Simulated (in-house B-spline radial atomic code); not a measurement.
**Rn⁴⁴⁺: binding energies from hole states**

Wanted: ΔSCF binding energies of Rn⁴⁴⁺.

Program: in-house B-spline radial atomic code version 1. Level of theory: Dirac-Hartree-Fock, average of configuration, Fermi nucleus, basis-set limit. These are calculated values, not measurements, unless marked.

## (1) The atom as given

| Item | Value |
| --- | --- |
| element | radon (Z = 86) |
| charge | +44 |
| electrons | 42 |
| configuration | [Kr] 4d6 |
| Hamiltonian | Dirac-Coulomb |
| nucleus | Fermi, rms radius 5.691 fm |

The outer shells:

[Kr] 4d6
```
[Kr] core
4d [↑↓][↑ ][↑ ][↑ ][↑ ]
```

The boxes draw the filling by Hund's rule, which heavy ions in jj coupling don't follow; these runs average over all states of the configuration.

Input settings:

```ini
Z = 86
electrons = 42.0
configuration = [Kr] 4d6
hamiltonian = dirac
method = hf
spin_polarised = False
nucleus = fermi
rms_radius = 5.6915
mass_number = 222
atomic_mass = 222.017576017
speed_of_light = 137.035999084
```

From the earlier run of the reference: total energy -22335.733617 hartree. Levels, eight at most:

| orbital | occupation | energy (eV) | <r> (bohr) |
| --- | --- | --- | --- |
| 3p3/2 | 4 | -5588.52 | 0.1678 |
| 3d3/2 | 4 | -5080.48 | 0.1455 |
| 3d5/2 | 6 | -4946.56 | 0.1504 |
| 4s1/2 | 2 | -2905.58 | 0.3303 |
| 4p1/2 | 2 | -2758.00 | 0.3268 |
| 4p3/2 | 4 | -2557.79 | 0.3513 |
| 4d3/2 | 2.4 | -2335.79 | 0.3401 |
| 4d5/2 | 3.6 | -2294.96 | 0.3471 |

## (2) The 1s hole

The settings differ from step 1 so:

```diff
@@ -1,4 +1,4 @@
 Z = 86
-electrons = 42.0
-configuration = [Kr] 4d6
+electrons = 41.0
+configuration = 1s1 2s2 2p6 3s2 3p6 3d10 4s2 4p6 4d6
 hamiltonian = dirac
```

Main fields of the result record, rounded:

```text
{
  "status": "converged",
  "iterations": 8,
  "energy [hartree]": {"total": -18621.3602612, "kinetic": 21921.3199102, "nuclear": -44775.0227982, "coulomb": 4493.23419489, "exact_exchange": -260.891568118},
  "breit [hartree]": {"gaunt": 16.71953, "retardation": -2.210415, "frequency_dependence": -0.3971257},
  "qed [hartree]": {"self_energy": 15.89206, "uehling": -3.465786, "wichmann_kroll": 0.1699375},
  "recoil [hartree]": 0.0302325,
  "total_with_corrections [hartree]": -18594.6218355,
  "orbitals [hartree, bohr; first row names the columns]": [
    ["name", "occ", "eps", "<r>"],
    ["1s1/2", 1.0, -3775.6033, 0.015014],
    ["2s1/2", 2.0, -761.62015, 0.061903],
    ["2p1/2", 2.0, -739.50664, 0.050363],
    ["2p3/2", 4.0, -634.02062, 0.059758],
    ["3s1/2", 2.0, -247.93099, 0.15905],
    ["3p1/2", 2.0, -237.01248, 0.14942],
    ["3p3/2", 4.0, -212.25938, 0.16554],
    ["3d3/2", 4.0, -193.53123, 0.14325],
    ["3d5/2", 6.0, -188.3259, 0.14815],
    ["4s1/2", 2.0, -110.50356, 0.32584],
    ["4p1/2", 2.0, -105.29556, 0.32129],
    ["4p3/2", 4.0, -97.565402, 0.3458],
    ["4d3/2", 2.4, -89.32722, 0.33404],
    ["4d5/2", 3.6, -87.730079, 0.34113]
  ],
  "sum_r [bohr^k]": {"-1": 520.6921, "1": 7.926793, "2": 2.319981},
  "energy_minus_base [hartree]": 3714.37336,
  "energy_minus_base_with_corrections [hartree]": 3692.92243
}
```

Run time: 0.36 s. Hardware: 1 thread, shared host.

energy_minus_base is the energy less that of the reference run.

## (3) The 2s hole

The settings differ from step 2 so:

```diff
@@ -2,3 +2,3 @@
 electrons = 41.0
-configuration = 1s1 2s2 2p6 3s2 3p6 3d10 4s2 4p6 4d6
+configuration = 1s2 2s1 2p6 3s2 3p6 3d10 4s2 4p6 4d6
 hamiltonian = dirac
```

Main fields:

```text
{
  "status": "converged",
  "iterations": 8,
  "energy [hartree]": {"total": -21592.2052157, "kinetic": 25640.0007595, "nuclear": -51565.415877, "coulomb": 4635.55377247, "exact_exchange": -302.343870644},
  "breit [hartree]": {"gaunt": 30.37718, "retardation": -3.203793, "frequency_dependence": -0.7476398},
  "qed [hartree]": {"self_energy": 23.98708, "uehling": -5.417452, "wichmann_kroll": 0.2663875},
  "recoil [hartree]": 0.03218512,
  "total_with_corrections [hartree]": -21546.9112668,
  "orbitals [hartree, bohr; first row names the columns]": [
    ["name", "occ", "eps", "<r>"],
    ["1s1/2", 2.0, -3733.7931, 0.015043],
    ["2s1/2", 1.0, -757.0145, 0.062445],
    ["2p1/2", 2.0, -730.3412, 0.050855],
    ["2p3/2", 4.0, -628.06351, 0.06018],
    ["3s1/2", 2.0, -246.73281, 0.1596],
    ["3p1/2", 2.0, -235.56994, 0.15028],
    ["3p3/2", 4.0, -211.36256, 0.1662],
    ["3d3/2", 4.0, -193.31099, 0.14361],
    ["3d5/2", 6.0, -188.17861, 0.14844],
    ["4s1/2", 2.0, -110.15547, 0.32679],
    ["4p1/2", 2.0, -104.87563, 0.32257],
    ["4p3/2", 4.0, -97.295259, 0.34677],
    ["4d3/2", 2.4, -89.252225, 0.33446],
    ["4d5/2", 3.6, -87.677302, 0.34146]
  ],
  "sum_r [bohr^k]": {"-1": 599.6791, "1": 7.902329, "2": 2.327095},
  "energy_minus_base [hartree]": 743.528401,
  "energy_minus_base_with_corrections [hartree]": 740.632998
}
```

Wall time 0.35 s (1 thread, shared host).

## (4) The 2p1/2 hole

In configurations, a minus sign after the shell means j = l − 1/2 and a plus sign j = l + 1/2; the count of electrons follows.

The settings differ from step 3 so:

```diff
@@ -2,3 +2,3 @@
 electrons = 41.0
-configuration = 1s2 2s1 2p6 3s2 3p6 3d10 4s2 4p6 4d6
+configuration = 1s2 2s2 2p-1 2p+4 3s2 3p6 3d10 4s2 4p6 4d6
 hamiltonian = dirac
```

Main fields:

```text
{
  "status": "converged",
  "iterations": 8,
  "energy [hartree]": {"total": -21618.8505897, "kinetic": 25682.0983978, "nuclear": -51611.1792617, "coulomb": 4613.42060496, "exact_exchange": -303.190330692},
  "breit [hartree]": {"gaunt": 29.11991, "retardation": -3.052784, "frequency_dependence": -0.7286488},
  "qed [hartree]": {"self_energy": 25.40252, "uehling": -5.727878, "wichmann_kroll": 0.2805116},
  "recoil [hartree]": 0.03483446,
  "total_with_corrections [hartree]": -21573.5221258,
  "orbitals [hartree, bohr; first row names the columns]": [
    ["name", "occ", "eps", "<r>"],
    ["1s1/2", 2.0, -3738.0785, 0.015032],
    ["2s1/2", 2.0, -756.79937, 0.062225],
    ["2p1/2", 1.0, -733.60529, 0.051023],
    ["2p3/2", 4.0, -630.21488, 0.060078],
    ["3s1/2", 2.0, -247.12887, 0.15952],
    ["3p1/2", 2.0, -235.49936, 0.15011],
    ["3p3/2", 4.0, -211.61461, 0.16602],
    ["3d3/2", 4.0, -193.24813, 0.14362],
    ["3d5/2", 6.0, -188.32981, 0.14827],
    ["4s1/2", 2.0, -110.26274, 0.32653],
    ["4p1/2", 2.0, -104.86711, 0.32253],
    ["4p3/2", 4.0, -97.369448, 0.34651],
    ["4d3/2", 2.4, -89.238511, 0.33448],
    ["4d5/2", 3.6, -87.723226, 0.34125]
  ],
  "sum_r [bohr^k]": {"-1": 600.2165, "1": 7.908712, "2": 2.325906},
  "energy_minus_base [hartree]": 716.883027,
  "energy_minus_base_with_corrections [hartree]": 714.022139
}
```

Run time: 0.34 s. Hardware: 1 thread, shared host.

## (5) The 2p3/2 hole

The settings differ from step 4 so:

```diff
@@ -2,3 +2,3 @@
 electrons = 41.0
-configuration = 1s2 2s2 2p-1 2p+4 3s2 3p6 3d10 4s2 4p6 4d6
+configuration = 1s2 2s2 2p-2 2p+3 3s2 3p6 3d10 4s2 4p6 4d6
 hamiltonian = dirac
```

Main fields:

```text
{
  "status": "converged",
  "iterations": 8,
  "energy [hartree]": {"total": -21719.9156744, "kinetic": 26052.1182415, "nuclear": -52099.9569638, "coulomb": 4633.64053597, "exact_exchange": -305.717488093},
  "breit [hartree]": {"gaunt": 30.1807, "retardation": -3.051258, "frequency_dependence": -0.5779574},
  "qed [hartree]": {"self_energy": 25.35684, "uehling": -5.769298, "wichmann_kroll": 0.2828873},
  "recoil [hartree]": 0.03421912,
  "total_with_corrections [hartree]": -21673.4595349,
  "orbitals [hartree, bohr; first row names the columns]": [
    ["name", "occ", "eps", "<r>"],
    ["1s1/2", 2.0, -3733.8816, 0.015037],
    ["2s1/2", 2.0, -755.75266, 0.062275],
    ["2p1/2", 2.0, -731.43946, 0.050848],
    ["2p3/2", 3.0, -629.342, 0.060413],
    ["3s1/2", 2.0, -246.96631, 0.15962],
    ["3p1/2", 2.0, -235.65213, 0.15023],
    ["3p3/2", 4.0, -211.30272, 0.16604],
    ["3d3/2", 4.0, -193.38969, 0.14353],
    ["3d5/2", 6.0, -188.10312, 0.14849],
    ["4s1/2", 2.0, -110.2152, 0.32667],
    ["4p1/2", 2.0, -104.89832, 0.3225],
    ["4p3/2", 4.0, -97.281713, 0.34678],
    ["4d3/2", 2.4, -89.276083, 0.33436],
    ["4d5/2", 3.6, -87.66043, 0.34152]
  ],
  "sum_r [bohr^k]": {"-1": 605.9004, "1": 7.903844, "2": 2.327081},
  "energy_minus_base [hartree]": 615.817943,
  "energy_minus_base_with_corrections [hartree]": 614.08473
}
```

Wall time 0.35 s (1 thread, shared host).

## (6) The 3s hole

The settings differ from step 5 so:

```diff
@@ -2,3 +2,3 @@
 electrons = 41.0
-configuration = 1s2 2s2 2p-2 2p+3 3s2 3p6 3d10 4s2 4p6 4d6
+configuration = 1s2 2s2 2p6 3s1 3p6 3d10 4s2 4p6 4d6
 hamiltonian = dirac
```

Main fields:

```text
{
  "status": "converged",
  "iterations": 8,
  "energy [hartree]": {"total": -22095.2171176, "kinetic": 26359.0864062, "nuclear": -52877.4868076, "coulomb": 4739.17193564, "exact_exchange": -315.988651818},
  "breit [hartree]": {"gaunt": 31.85075, "retardation": -3.336607, "frequency_dependence": -0.7286374},
  "qed [hartree]": {"self_energy": 25.12992, "uehling": -5.678354, "wichmann_kroll": 0.2787127},
  "recoil [hartree]": 0.03314462,
  "total_with_corrections [hartree]": -22047.6681846,
  "orbitals [hartree, bohr; first row names the columns]": [
    ["name", "occ", "eps", "<r>"],
    ["1s1/2", 2.0, -3723.928, 0.015043],
    ["2s1/2", 2.0, -750.48421, 0.062493],
    ["2p1/2", 2.0, -724.42225, 0.05105],
    ["2p3/2", 4.0, -623.02606, 0.060409],
    ["3s1/2", 1.0, -245.80419, 0.16077],
    ["3p1/2", 2.0, -233.57107, 0.15112],
    ["3p3/2", 4.0, -209.67046, 0.16716],
    ["3d3/2", 4.0, -191.63736, 0.14472],
    ["3d5/2", 6.0, -186.65095, 0.14953],
    ["4s1/2", 2.0, -109.78265, 0.32745],
    ["4p1/2", 2.0, -104.48181, 0.32375],
    ["4p3/2", 4.0, -96.947152, 0.34794],
    ["4d3/2", 2.4, -88.904825, 0.33586],
    ["4d5/2", 3.6, -87.357867, 0.3428]
  ],
  "sum_r [bohr^k]": {"-1": 614.94, "1": 7.840832, "2": 2.322161},
  "energy_minus_base [hartree]": 240.516499,
  "energy_minus_base_with_corrections [hartree]": 239.87608
}
```

It took 0.35 s on 1 thread, shared host.

## (7) The 3p1/2 hole

The settings differ from step 6 so:

```diff
@@ -2,3 +2,3 @@
 electrons = 41.0
-configuration = 1s2 2s2 2p6 3s1 3p6 3d10 4s2 4p6 4d6
+configuration = 1s2 2s2 2p6 3s2 3p-1 3p+4 3d10 4s2 4p6 4d6
 hamiltonian = dirac
```

Main fields:

```text
{
  "status": "converged",
  "iterations": 8,
  "energy [hartree]": {"total": -22107.0216138, "kinetic": 26376.2761912, "nuclear": -52898.284187, "coulomb": 4731.49374853, "exact_exchange": -316.507366572},
  "breit [hartree]": {"gaunt": 31.59903, "retardation": -3.308409, "frequency_dependence": -0.7315083},
  "qed [hartree]": {"self_energy": 25.4591, "uehling": -5.750641, "wichmann_kroll": 0.2819636},
  "recoil [hartree]": 0.03374165,
  "total_with_corrections [hartree]": -22059.4383395,
  "orbitals [hartree, bohr; first row names the columns]": [
    ["name", "occ", "eps", "<r>"],
    ["1s1/2", 2.0, -3724.7587, 0.015041],
    ["2s1/2", 2.0, -751.08567, 0.062431],
    ["2p1/2", 2.0, -724.54868, 0.051093],
    ["2p3/2", 4.0, -623.47261, 0.060394],
    ["3s1/2", 2.0, -245.33787, 0.16032],
    ["3p1/2", 1.0, -234.32158, 0.15159],
    ["3p3/2", 4.0, -210.12071, 0.16703],
    ["3d3/2", 4.0, -191.48307, 0.14464],
    ["3d5/2", 6.0, -186.88933, 0.14945],
    ["4s1/2", 2.0, -109.88978, 0.32757],
    ["4p1/2", 2.0, -104.41137, 0.32344],
    ["4p3/2", 4.0, -96.996763, 0.34781],
    ["4d3/2", 2.4, -88.920047, 0.33579],
    ["4d5/2", 3.6, -87.392451, 0.34265]
  ],
  "sum_r [bohr^k]": {"-1": 615.183, "1": 7.846999, "2": 2.323275},
  "energy_minus_base [hartree]": 228.712003,
  "energy_minus_base_with_corrections [hartree]": 228.105925
}
```

It took 0.35 s on 1 thread, shared host.

## (8) The 3p3/2 hole

The settings differ from step 7 so:

```diff
@@ -2,3 +2,3 @@
 electrons = 41.0
-configuration = 1s2 2s2 2p6 3s2 3p-1 3p+4 3d10 4s2 4p6 4d6
+configuration = 1s2 2s2 2p6 3s2 3p-2 3p+3 3d10 4s2 4p6 4d6
 hamiltonian = dirac
```

Main fields:

```text
{
  "status": "converged",
  "iterations": 8,
  "energy [hartree]": {"total": -22130.6443694, "kinetic": 26463.2276109, "nuclear": -53019.4516625, "coulomb": 4743.24251161, "exact_exchange": -317.662829382},
  "breit [hartree]": {"gaunt": 31.82281, "retardation": -3.307645, "frequency_dependence": -0.6905937},
  "qed [hartree]": {"self_energy": 25.45298, "uehling": -5.761812, "wichmann_kroll": 0.2825965},
  "recoil [hartree]": 0.03355705,
  "total_with_corrections [hartree]": -22082.8124735,
  "orbitals [hartree, bohr; first row names the columns]": [
    ["name", "occ", "eps", "<r>"],
    ["1s1/2", 2.0, -3723.6988, 0.015042],
    ["2s1/2", 2.0, -750.55601, 0.062447],
    ["2p1/2", 2.0, -724.34689, 0.051047],
    ["2p3/2", 4.0, -622.7944, 0.060461],
    ["3s1/2", 2.0, -245.11432, 0.16037],
    ["3p1/2", 2.0, -233.79593, 0.15115],
    ["3p3/2", 3.0, -209.99169, 0.16773],
    ["3d3/2", 4.0, -191.58677, 0.14477],
    ["3d5/2", 6.0, -186.43503, 0.14955],
    ["4s1/2", 2.0, -109.8394, 0.32773],
    ["4p1/2", 2.0, -104.47507, 0.32379],
    ["4p3/2", 4.0, -96.898965, 0.34755],
    ["4d3/2", 2.4, -88.885875, 0.33594],
    ["4d5/2", 3.6, -87.327777, 0.34294]
  ],
  "sum_r [bohr^k]": {"-1": 616.5921, "1": 7.835583, "2": 2.320297},
  "energy_minus_base [hartree]": 205.089248,
  "energy_minus_base_with_corrections [hartree]": 204.731791
}
```

Wall time 0.53 s (1 thread, shared host).

## (9) Binding energies

| hole | ΔSCF (eV) | with Breit, QED, recoil (eV) | −ε of the parent (eV) | −ε less ΔSCF (eV) |
| --- | --- | --- | --- | --- |
| 1s | 101073.2 | 100489.5 | 101141.1 | 67.86 |
| 2s | 20232.4 | 20153.7 | 20261.6 | 29.11 |
| 2p1/2 | 19507.4 | 19429.5 | 19541.6 | 34.26 |
| 2p3/2 | 16757.3 | 16710.1 | 16786.8 | 29.57 |
| 3s | 6544.79 | 6527.36 | 6553.04 | 8.25 |
| 3p1/2 | 6223.57 | 6207.08 | 6232.82 | 9.25 |
| 3p3/2 | 5580.76 | 5571.04 | 5588.52 | 7.76 |

What this shows: Every ΔSCF value lies below −ε, since the other electrons relax into the hole: by 67.9 eV for 1s and 7.76 eV for 3p3/2. The difference of the 1s and 2p3/2 holes gives a Kα1 line at 83779.4 eV for this charge state (with Breit, QED and recoil). The spin-orbit splitting of the 2p hole is 2719.44 eV with those corrections. Values are for the free ion, measured from the vacuum level.
